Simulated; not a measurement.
# CH₆BPSSi: single points with varied inputs

Aim: run CH₆BPSSi under a spread of inputs, and see what each costs and gives.

Method: the settings change from run to run; program: unnamed code, Gaussian basis.

### Step 1. The geometry

The structure was relaxed beforehand with PBE0-D4 in a triple-zeta def2 set.

11 atoms, charge 0, spin multiplicity 1.

Atoms are counted from 1 here; the program's logs count them from 0.

Bond lengths: P1–B2 1.902 Å, P1–H6 1.417 Å, P1–H7 1.415 Å, B2–C3 1.588 Å, B2–S5 1.816 Å, C3–Si4 1.864 Å, C3–H8 1.091 Å, C3–H9 1.094 Å, Si4–S5 2.158 Å, Si4–H10 1.487 Å, Si4–H11 1.486 Å. Angles: B2–P1–H6 97.9°, B2–P1–H7 99.5°, H6–P1–H7 96.8°, P1–B2–C3 126.9°, P1–B2–S5 123.9°, C3–B2–S5 108.7°, B2–C3–Si4 89.2°, B2–C3–H8 115.9°, B2–C3–H9 111.2°, Si4–C3–H8 118.6°, Si4–C3–H9 113.0°, H8–C3–H9 108.0°, C3–Si4–S5 86.7°, C3–Si4–H10 118.3°, C3–Si4–H11 116.0°, S5–Si4–H10 113.6°, S5–Si4–H11 112.0°, H10–Si4–H11 108.7° and more.

### Step 2. PBE/aug-pcseg-2

This run has atoms shaken by 0.03 Å, density fitting with def2-universal-jkfit.

File in.yaml:

```yaml
crystal:
  periodic: [false, false, false]
  atoms:
    - {symbol: P, position_ang: [-0.130157, 2.226059, 1.158028]}
    - {symbol: B, position_ang: [0.008640, 0.650690, 0.016634]}
    - {symbol: C, position_ang: [0.060642, -0.768386, 0.497829]}
    - {symbol: Si, position_ang: [0.547658, -1.400880, -1.132580]}
    - {symbol: S, position_ang: [0.212001, 0.673242, -1.728031]}
    - {symbol: H, position_ang: [-1.218329, 1.836721, 1.952071]}
    - {symbol: H, position_ang: [-0.920896, 3.032464, 0.240953]}
    - {symbol: H, position_ang: [0.698946, -1.067461, 1.385134]}
    - {symbol: H, position_ang: [-0.912854, -1.214342, 0.858490]}
    - {symbol: H, position_ang: [-0.328760, -2.365157, -1.847210]}
    - {symbol: H, position_ang: [1.989762, -1.769343, -1.341246]}
basis:
  gaussian: {orbitals: aug-pcseg-2, fitting: {mean_field: def2-universal-jkfit}}
hamiltonian: {xc: {name: PBE}}
output: {forces: true}
```

Command:

```sh
dft run in.yaml --threads 4 --pin off --events-out ev --progress --plain --max-ram 10444MiB
```

The log of the run:

```text
Functional definition: PBE
  name "PBE"
  cite "Perdew, Burke & Ernzerhof, Phys. Rev. Lett. 77, 3865 (1996) doi:10.1103/PhysRevLett.77.3865"
  parent pbe
  parameter kappa = 0.804
  parameter beta = 0.06672455060314922
  exchange = pbe_x(kappa = kappa, mu = beta*pi^2/3)
  correlation = pbe_c(beta = beta)
642 factors; integrals over basis functions are off by at most 1.3e0 eV
mean field evaluation 1: about -29783.0917 eV, gradient 8.3e1 eV
mean field evaluation 2: about -29671.6236 eV, gradient 1.8e2 eV
mean field evaluation 4: about -29798.9814 eV, gradient 2.3e1 eV
mean field evaluation 8: about -29800.4281 eV, gradient 1.8e-1 eV
mean field evaluation 16: about -29800.4268 eV, gradient 5.2e-5 eV
mean field -29800.42679934 eV, -1095.1454854210 hartree, gradient 5.2e-5 eV, S^2 0.000000; 0 other end points of the search recorded, 0 dependent functions left out
the calculation of the forces begins
reference -29800.42687835 eV, -1095.1454883245 hartree; 31, 31 occupied and 349, 349 virtual orbitals, 642 factors
Total energy: -29800.42687835 eV, -1095.1454883245 hartree
Atom 0 at    -0.130157     2.226059     1.158028 Å, force     0.233833     0.345066    -0.975263 eV/Å
Atom 1 at     0.008640     0.650690     0.016634 Å, force    -0.523201     2.150861     1.053729 eV/Å
Atom 2 at     0.060642    -0.768386     0.497829 Å, force    -0.280248    -3.092387     3.211036 eV/Å
Atom 3 at     0.547658    -1.400880    -1.132580 Å, force     0.501574    -0.034591    -1.125289 eV/Å
Atom 4 at     0.212001     0.673242    -1.728031 Å, force     0.227476     0.244601    -1.586429 eV/Å
Atom 5 at    -1.218329     1.836721     1.952071 Å, force    -0.411768    -0.273631     0.270023 eV/Å
Atom 6 at    -0.920896     3.032464     0.240953 Å, force     0.295158    -0.205631     0.362417 eV/Å
Atom 7 at     0.698946    -1.067461     1.385134 Å, force    -0.186798     0.553659    -0.719492 eV/Å
Atom 8 at    -0.912854    -1.214342     0.858490 Å, force     0.359196     0.541211    -0.489217 eV/Å
Atom 9 at    -0.328760    -2.365157    -1.847210 Å, force    -0.077944    -0.170963    -0.064839 eV/Å
Atom 10 at     1.989762    -1.769343    -1.341246 Å, force    -0.137279    -0.058195     0.063325 eV/Å
Dipole moment:    -0.106506    -0.441701     0.112175 e Å
```

Run time: 3.8 s. Hardware: 4 threads of Intel Xeon Platinum 8375C at 2.90GHz, shared host; peak memory 0.72 GiB.

Largest force 4.467 eV/Å, dipole 2.25 D.

### Step 3. PBE/aug-cc-pVDZ

Set apart from the defaults: a grid of angular degree 11, D3(BJ) with three-body dispersion, high accuracy.

File in.yaml:

```yaml
crystal:
  periodic: [false, false, false]
  atoms:
    - {symbol: P, position_ang: [-0.128152, 2.232317, 1.117523]}
    - {symbol: B, position_ang: [-0.029741, 0.666923, 0.041624]}
    - {symbol: C, position_ang: [0.044032, -0.835403, 0.550351]}
    - {symbol: Si, position_ang: [0.563448, -1.361433, -1.160666]}
    - {symbol: S, position_ang: [0.232280, 0.686503, -1.755024]}
    - {symbol: H, position_ang: [-1.195312, 1.826780, 1.956171]}
    - {symbol: H, position_ang: [-0.892557, 3.058476, 0.259447]}
    - {symbol: H, position_ang: [0.723002, -1.023040, 1.383974]}
    - {symbol: H, position_ang: [-0.946101, -1.207817, 0.831040]}
    - {symbol: H, position_ang: [-0.290925, -2.337678, -1.887740]}
    - {symbol: H, position_ang: [1.985427, -1.762728, -1.316201]}
basis:
  gaussian: {orbitals: aug-cc-pVDZ, final_grid: {core_spheres: 5, valence_spheres: 4, degree: 11}}
hamiltonian: {xc: {name: PBE}, dispersion: d3bjatm}
accuracy: high
```

The command is unchanged.

The log of the run:

```text
Functional definition: PBE
  name "PBE"
  cite "Perdew, Burke & Ernzerhof, Phys. Rev. Lett. 77, 3865 (1996) doi:10.1103/PhysRevLett.77.3865"
  parent pbe
  parameter kappa = 0.804
  parameter beta = 0.06672455060314922
  exchange = pbe_x(kappa = kappa, mu = beta*pi^2/3)
  correlation = pbe_c(beta = beta)
3581 factors; integrals over basis functions are off by at most 3.7e-9 eV
mean field evaluation 1: about -29783.6410 eV, gradient 7.5e1 eV
mean field evaluation 2: about -29692.7433 eV, gradient 1.6e2 eV
mean field evaluation 4: about -29797.1741 eV, gradient 2.2e1 eV
mean field evaluation 8: about -29798.6411 eV, gradient 7.8e-1 eV
mean field evaluation 16: about -29798.6430 eV, gradient 4.9e-4 eV
mean field -29798.64299190 eV, -1095.0799317066 hartree, gradient 9.0e-8 eV, S^2 0.000000; 0 other end points of the search recorded, 0 dependent functions left out
reference -29798.64300181 eV, -1095.0799320709 hartree; 31, 31 occupied and 150, 150 virtual orbitals, 3581 factors
Total energy: -29798.97598788 eV, -1095.0921690832 hartree
```

Run time: 4.1 s. Hardware: 4 threads of Intel Xeon Platinum 8375C at 2.90GHz, shared host; peak memory 0.87 GiB.

### Step 4. PBE0-DH/6-31G*

This run has charge +1, multiplicity 2, atoms shaken by 0.08 Å, a point charge of 0.50 e beside it.

File in.yaml:

```yaml
crystal:
  periodic: [false, false, false]
  atoms:
    - {symbol: P, position_ang: [-0.074336, 2.124758, 1.120208]}
    - {symbol: B, position_ang: [0.020473, 0.653115, -0.061825]}
    - {symbol: C, position_ang: [0.020729, -0.957569, 0.587358]}
    - {symbol: Si, position_ang: [0.660642, -1.340980, -1.204223]}
    - {symbol: S, position_ang: [0.202264, 0.710637, -1.845062]}
    - {symbol: H, position_ang: [-1.148636, 1.868141, 1.960698]}
    - {symbol: H, position_ang: [-0.924549, 3.090022, 0.250486]}
    - {symbol: H, position_ang: [0.657434, -0.940433, 1.448458]}
    - {symbol: H, position_ang: [-0.932382, -1.243516, 1.018841]}
    - {symbol: H, position_ang: [-0.305846, -2.159392, -1.896873]}
    - {symbol: H, position_ang: [1.903767, -1.780827, -1.479697]}
basis:
  gaussian: {orbitals: "6-31G*", point_charges: [{charge: 0.50, position_ang: [4.434, -0.509, -0.397]}]}
total_charge: 1
magnetization: {spin_polarized: true, initial_magnetization: 1}
hamiltonian: {xc: {name: PBE0-DH}}
output: {forces: true}
```

Launched as before.

The log of the run:

```text
Functional definition: PBE0-DH
  name "PBE0-DH"
  cite "Brémond & Adamo, J. Chem. Phys. 135, 024106 (2011) doi:10.1063/1.3604569"
  cite "Perdew, Burke & Ernzerhof, Phys. Rev. Lett. 77, 3865 (1996) doi:10.1103/PhysRevLett.77.3865"
  parameter a = 1/2
  parameter c = 1/8
  exchange = (1 - a)*pbe_x + a*exact_x
  correlation = (1 - c)*pbe_c + c*(mp2_os + mp2_ss)
975 factors; integrals over basis functions are off by at most 7.7e-4 eV
mean field evaluation 1: about -29778.5036 eV, gradient 3.1e1 eV
mean field evaluation 2: about -29778.5635 eV, gradient 3.1e1 eV
mean field evaluation 4: about -29783.6426 eV, gradient 6.7e0 eV
mean field evaluation 8: about -29784.0013 eV, gradient 4.5e-1 eV
mean field evaluation 16: about -29784.0085 eV, gradient 1.8e-2 eV
mean field evaluation 32: about -29784.0085 eV, gradient 2.7e-6 eV
mean field -29784.00848739 eV, -1094.5421235854 hartree, gradient 2.7e-6 eV, S^2 0.768371; 3 other end points of the search recorded, 0 dependent functions left out
17 core orbitals not correlated: weight in the atoms' cores, before any rotation towards them, 1.000 or more for the frozen orbitals, at most 0.000 for the correlated occupied ones
reference -29784.00850661 eV, -1094.5421242919 hartree; 14, 13 occupied and 68, 69 virtual orbitals, 975 factors
second order -17.84697639 eV of doubles, -0.00000000 eV of singles
the calculation of the forces begins
Total energy: -29786.23937866 eV, -1094.6241073275 hartree
Atom 0 at    -0.074336     2.124758     1.120208 Å, force    -1.911393     2.622739    -1.218850 eV/Å
Atom 1 at     0.020473     0.653115    -0.061825 Å, force     0.296320    -2.870215    -1.426204 eV/Å
Atom 2 at     0.020729    -0.957569     0.587358 Å, force     0.499839     2.621920    -0.766553 eV/Å
Atom 3 at     0.660642    -1.340980    -1.204223 Å, force    -4.535728     0.898352     1.044019 eV/Å
Atom 4 at     0.202264     0.710637    -1.845062 Å, force     0.394538     0.088874     1.352669 eV/Å
Atom 5 at    -1.148636     1.868141     1.960698 Å, force    -0.017953    -0.312438     0.715922 eV/Å
Atom 6 at    -0.924549     3.090022     0.250486 Å, force     1.537321    -1.279405     1.217260 eV/Å
Atom 7 at     0.657434    -0.940433     1.448458 Å, force     0.968498    -0.227795     0.370443 eV/Å
Atom 8 at    -0.932382    -1.243516     1.018841 Å, force    -0.505402    -0.459106    -0.826751 eV/Å
Atom 9 at    -0.305846    -2.159392    -1.896873 Å, force    -0.413728    -0.434906    -0.251029 eV/Å
Atom 10 at     1.903767    -1.780827    -1.479697 Å, force     3.426328    -0.639337    -0.197637 eV/Å
Dipole moment:    -0.276809     0.180057     0.708191 e Å
```

It took 7 s on 4 threads of Intel Xeon Platinum 8375C at 2.90GHz, shared host; peak memory 0.36 GiB.

Largest force 4.740 eV/Å, ⟨S²⟩ 0.768.

### Step 5. PBE-QIDH/def2-mTZVP

Options: charge +1, multiplicity 2, the search for lower states set to light.

File in.yaml:

```yaml
crystal:
  periodic: [false, false, false]
  atoms:
    - {symbol: P, position_ang: [-0.128152, 2.232317, 1.117523]}
    - {symbol: B, position_ang: [-0.029741, 0.666923, 0.041624]}
    - {symbol: C, position_ang: [0.044032, -0.835403, 0.550351]}
    - {symbol: Si, position_ang: [0.563448, -1.361433, -1.160666]}
    - {symbol: S, position_ang: [0.232280, 0.686503, -1.755024]}
    - {symbol: H, position_ang: [-1.195312, 1.826780, 1.956171]}
    - {symbol: H, position_ang: [-0.892557, 3.058476, 0.259447]}
    - {symbol: H, position_ang: [0.723002, -1.023040, 1.383974]}
    - {symbol: H, position_ang: [-0.946101, -1.207817, 0.831040]}
    - {symbol: H, position_ang: [-0.290925, -2.337678, -1.887740]}
    - {symbol: H, position_ang: [1.985427, -1.762728, -1.316201]}
basis:
  gaussian: {orbitals: def2-mTZVP}
total_charge: 1
magnetization: {spin_polarized: true, initial_magnetization: 1}
hamiltonian: {xc: {name: PBE-QIDH}}
scf: {lower_state_search: light}
output: {forces: true}
```

Same command.

The log of the run:

```text
Functional definition: PBE-QIDH
  name "PBE-QIDH"
  cite "Brémond, Sancho-García, Pérez-Jiménez & Adamo, J. Chem. Phys. 141, 031101 (2014) doi:10.1063/1.4890314"
  cite "Perdew, Burke & Ernzerhof, Phys. Rev. Lett. 77, 3865 (1996) doi:10.1103/PhysRevLett.77.3865"
  parameter a = 3^(-1/3)
  parameter c = 1/3
  exchange = (1 - a)*pbe_x + a*exact_x
  correlation = (1 - c)*pbe_c + c*(mp2_os + mp2_ss)
1118 factors; integrals over basis functions are off by at most 1.2e-3 eV
mean field evaluation 1: about -29771.4030 eV, gradient 3.5e1 eV
mean field evaluation 2: about -29771.5134 eV, gradient 3.5e1 eV
mean field evaluation 4: about -29778.0092 eV, gradient 5.0e0 eV
mean field evaluation 8: about -29778.2295 eV, gradient 7.1e-1 eV
mean field evaluation 16: about -29778.2499 eV, gradient 2.5e-2 eV
mean field evaluation 32: about -29778.2500 eV, gradient 4.2e-5 eV
mean field -29778.25000293 eV, -1094.3305031847 hartree, gradient 9.7e-6 eV, S^2 0.768141; 2 other end points of the search recorded, 0 dependent functions left out
17 core orbitals not correlated: weight in the atoms' cores, before any rotation towards them, 1.000 or more for the frozen orbitals, at most 0.000 for the correlated occupied ones
reference -29778.25001761 eV, -1094.3305037245 hartree; 14, 13 occupied and 91, 92 virtual orbitals, 1118 factors
second order -16.31584562 eV of doubles, -0.00000000 eV of singles
the calculation of the forces begins
Total energy: -29783.68863282 eV, -1094.5303691469 hartree
Atom 0 at    -0.128152     2.232317     1.117523 Å, force    -1.906163    -0.159646    -0.583822 eV/Å
Atom 1 at    -0.029741     0.666923     0.041624 Å, force     1.711940    -1.983661    -1.365843 eV/Å
Atom 2 at     0.044032    -0.835403     0.550351 Å, force    -0.353575     0.785080     0.765278 eV/Å
Atom 3 at     0.563448    -1.361433    -1.160666 Å, force    -0.131184    -1.207658    -0.276497 eV/Å
Atom 4 at     0.232280     0.686503    -1.755024 Å, force    -0.211925     1.055417     0.537579 eV/Å
Atom 5 at    -1.195312     1.826780     1.956171 Å, force     0.467295     0.400038     0.504845 eV/Å
Atom 6 at    -0.892557     3.058476     0.259447 Å, force     0.448417     0.506187     0.308591 eV/Å
Atom 7 at     0.723002    -1.023040     1.383974 Å, force    -0.066692    -0.047454    -0.128895 eV/Å
Atom 8 at    -0.946101    -1.207817     0.831040 Å, force     0.130171    -0.080734    -0.053707 eV/Å
Atom 9 at    -0.290925    -2.337678    -1.887740 Å, force     0.038505     0.334017     0.160971 eV/Å
Atom 10 at     1.985427    -1.762728    -1.316201 Å, force    -0.126791     0.398413     0.131500 eV/Å
Dipole moment:    -0.183696     0.479137     0.802731 e Å
```

Run time: 9 s. Hardware: 4 threads of Intel Xeon Platinum 8375C at 2.90GHz, shared host; peak memory 0.52 GiB.

Largest force 2.955 eV/Å, ⟨S²⟩ 0.768.

### Step 6. BLYP/ANO-RCC-VTZP

This run has atoms shaken by 0.15 Å, finite nuclei, high accuracy, the search for lower states set to light.

File in.yaml:

```yaml
crystal:
  periodic: [false, false, false]
  atoms:
    - {symbol: P, position_ang: [-0.044093, 2.035787, 1.085489]}
    - {symbol: B, position_ang: [-0.038155, 0.844080, 0.139352]}
    - {symbol: C, position_ang: [0.327961, -0.822976, 0.497097]}
    - {symbol: Si, position_ang: [0.511375, -1.422437, -0.979658]}
    - {symbol: S, position_ang: [0.194830, 0.510380, -1.635642]}
    - {symbol: H, position_ang: [-0.986323, 1.890639, 1.807252]}
    - {symbol: H, position_ang: [-0.970227, 3.104867, 0.437530]}
    - {symbol: H, position_ang: [0.618240, -1.270307, 1.454446]}
    - {symbol: H, position_ang: [-1.051862, -1.103629, 0.750856]}
    - {symbol: H, position_ang: [-0.178840, -2.576371, -1.841015]}
    - {symbol: H, position_ang: [1.916585, -1.751155, -1.444631]}
basis:
  gaussian: {orbitals: ANO-RCC-VTZP, nuclear_model: gaussian}
hamiltonian: {xc: {name: BLYP}}
accuracy: high
scf: {lower_state_search: light}
output: {forces: true}
```

Same command.

The log of the run:

```text
Functional definition: BLYP
  name "BLYP"
  cite "Becke, Phys. Rev. A 38, 3098 (1988) doi:10.1103/PhysRevA.38.3098"
  cite "Lee, Yang & Parr, Phys. Rev. B 37, 785 (1988) doi:10.1103/PhysRevB.37.785"
  parameter beta = 0.0042
  parameter a = 0.04918
  parameter b = 0.132
  parameter c = 0.2533
  parameter d = 0.349
  exchange = b88_x(beta = beta)
  correlation = lyp_c(a = a, b = b, c = c, d = d)
4679 factors; integrals over basis functions are off by at most 3.4e-9 eV
mean field evaluation 1: about -29862.6531 eV, gradient 7.8e1 eV
mean field evaluation 2: about -29787.1403 eV, gradient 1.6e2 eV
mean field evaluation 4: about -29877.2787 eV, gradient 1.6e1 eV
mean field evaluation 8: about -29878.1105 eV, gradient 7.1e-1 eV
mean field evaluation 16: about -29878.1071 eV, gradient 3.0e-4 eV
mean field -29878.10709400 eV, -1098.0001835961 hartree, gradient 2.0e-8 eV, S^2 0.000000; 0 other end points of the search recorded, 0 dependent functions left out
the calculation of the forces begins
reference -29878.10716220 eV, -1098.0001861025 hartree; 31, 31 occupied and 215, 215 virtual orbitals, 4679 factors
Total energy: -29878.10716220 eV, -1098.0001861025 hartree
Relativity: scalar
Atom 0 at    -0.044093     2.035787     1.085489 Å, force     4.003763    13.854729     3.153433 eV/Å
Atom 1 at    -0.038155     0.844080     0.139352 Å, force     1.529552   -13.545588    -8.835445 eV/Å
Atom 2 at     0.327961    -0.822976     0.497097 Å, force    -6.161771     2.347931    10.009619 eV/Å
Atom 3 at     0.511375    -1.422437    -0.979658 Å, force     2.176148    -4.939634    -8.849106 eV/Å
Atom 4 at     0.194830     0.510380    -1.635642 Å, force    -0.903129     2.888704    -2.181482 eV/Å
Atom 5 at    -0.986323     1.890639     1.807252 Å, force    -5.793526    -1.677326     5.598288 eV/Å
Atom 6 at    -0.970227     3.104867     0.437530 Å, force     1.527072    -0.856999     0.172914 eV/Å
Atom 7 at     0.618240    -1.270307     1.454446 Å, force     0.526098     0.426627     0.051851 eV/Å
Atom 8 at    -1.051862    -1.103629     0.750856 Å, force     3.178710     0.545374    -0.726227 eV/Å
Atom 9 at    -0.178840    -2.576371    -1.841015 Å, force    -0.039751     0.942711     1.139933 eV/Å
Atom 10 at     1.916585    -1.751155    -1.444631 Å, force    -0.043165     0.013472     0.466222 eV/Å
Dipole moment:    -0.214403    -0.073723     0.478390 e Å
```

Wall time 2.6 min (4 threads of Intel Xeon Platinum 8375C at 2.90GHz, shared host); peak memory 2.2 GiB.

Largest force 16.245 eV/Å, dipole 2.54 D.

### Step 7. wB97/def2-TZVPP

This run has the search for lower states set to light.

File in.yaml:

```yaml
crystal:
  periodic: [false, false, false]
  atoms:
    - {symbol: P, position_ang: [-0.128152, 2.232317, 1.117523]}
    - {symbol: B, position_ang: [-0.029741, 0.666923, 0.041624]}
    - {symbol: C, position_ang: [0.044032, -0.835403, 0.550351]}
    - {symbol: Si, position_ang: [0.563448, -1.361433, -1.160666]}
    - {symbol: S, position_ang: [0.232280, 0.686503, -1.755024]}
    - {symbol: H, position_ang: [-1.195312, 1.826780, 1.956171]}
    - {symbol: H, position_ang: [-0.892557, 3.058476, 0.259447]}
    - {symbol: H, position_ang: [0.723002, -1.023040, 1.383974]}
    - {symbol: H, position_ang: [-0.946101, -1.207817, 0.831040]}
    - {symbol: H, position_ang: [-0.290925, -2.337678, -1.887740]}
    - {symbol: H, position_ang: [1.985427, -1.762728, -1.316201]}
basis:
  gaussian: {orbitals: def2-TZVPP}
hamiltonian: {xc: {name: wB97}}
scf: {lower_state_search: light}
output: {forces: true}
```

Same command.

The log of the run:

```text
Functional definition: wB97
  name "wB97"
  cite "Chai & Head-Gordon, J. Chem. Phys. 128, 084106 (2008) doi:10.1063/1.2834918"
  cite "Becke, J. Chem. Phys. 107, 8554 (1997) doi:10.1063/1.475007"
  parameter omega = 0.4/bohr
  parameter cx1 = 1.13116
  parameter cx2 = -2.74915
  parameter cx3 = 12.0900
  parameter cx4 = -5.71642
  parameter css1 = -2.55352
  parameter css2 = 11.8926
  parameter css3 = -26.9452
  parameter css4 = 17.0927
  parameter cos1 = 3.99051
  parameter cos2 = -17.0066
  parameter cos3 = 1.07292
  parameter cos4 = 8.88211
  # The coefficients of nought are those of the uniform gas.
  exchange = spin_sum(e_x_unif_sr(omega)*poly(b97_u_x, 1, cx1, cx2, cx3, cx4)) + exact_x_lr(omega)
  correlation = spin_sum(e_c_pw_same_spin*poly(b97_u_same, 1, css1, css2, css3, css4))
      + integral(e_c_pw_opposite_spin*poly(b97_u_opposite, 1, cos1, cos2, cos3, cos4))
1562 factors; their error is unknown
495 factors; integrals over basis functions are off by at most 2.5e-5 eV
mean field evaluation 1: about -29811.7777 eV, gradient 3.5e1 eV
mean field evaluation 2: about -29813.4978 eV, gradient 2.5e1 eV
mean field evaluation 4: about -29814.9363 eV, gradient 1.8e0 eV
mean field evaluation 8: about -29814.9446 eV, gradient 9.5e-2 eV
mean field evaluation 16: about -29814.9026 eV, gradient 2.1e-4 eV
mean field -29814.90258829 eV, -1095.6774608529 hartree, gradient 3.4e-5 eV, S^2 0.000000; 0 other end points of the search recorded, 0 dependent functions left out
the calculation of the forces begins
reference -29814.90257614 eV, -1095.6774604064 hartree; 31, 31 occupied and 241, 241 virtual orbitals, 1562 factors
Total energy: -29814.90257614 eV, -1095.6774604064 hartree
Atom 0 at    -0.128152     2.232317     1.117523 Å, force    -0.211717     0.094332     0.042141 eV/Å
Atom 1 at    -0.029741     0.666923     0.041624 Å, force     0.065229     0.083541    -0.128587 eV/Å
Atom 2 at     0.044032    -0.835403     0.550351 Å, force    -0.013997    -0.221196     0.028240 eV/Å
Atom 3 at     0.563448    -1.361433    -1.160666 Å, force    -0.005321     0.157900    -0.094966 eV/Å
Atom 4 at     0.232280     0.686503    -1.755024 Å, force     0.009976    -0.230100     0.114952 eV/Å
Atom 5 at    -1.195312     1.826780     1.956171 Å, force     0.107692     0.036303    -0.073161 eV/Å
Atom 6 at    -0.892557     3.058476     0.259447 Å, force     0.078633    -0.080440     0.076577 eV/Å
Atom 7 at     0.723002    -1.023040     1.383974 Å, force    -0.017052     0.031099    -0.026998 eV/Å
Atom 8 at    -0.946101    -1.207817     0.831040 Å, force     0.029827     0.034327    -0.017998 eV/Å
Atom 9 at    -0.290925    -2.337678    -1.887740 Å, force     0.051098     0.067872     0.061864 eV/Å
Atom 10 at     1.985427    -1.762728    -1.316201 Å, force    -0.094368     0.026362     0.017936 eV/Å
Dipole moment:    -0.138727    -0.341760     0.141557 e Å
```

Run time: 7 s. Hardware: 4 threads of Intel Xeon Platinum 8375C at 2.90GHz, shared host; peak memory 0.68 GiB.

Largest force 0.257 eV/Å, dipole 1.90 D.

[end of part 1 of 2]
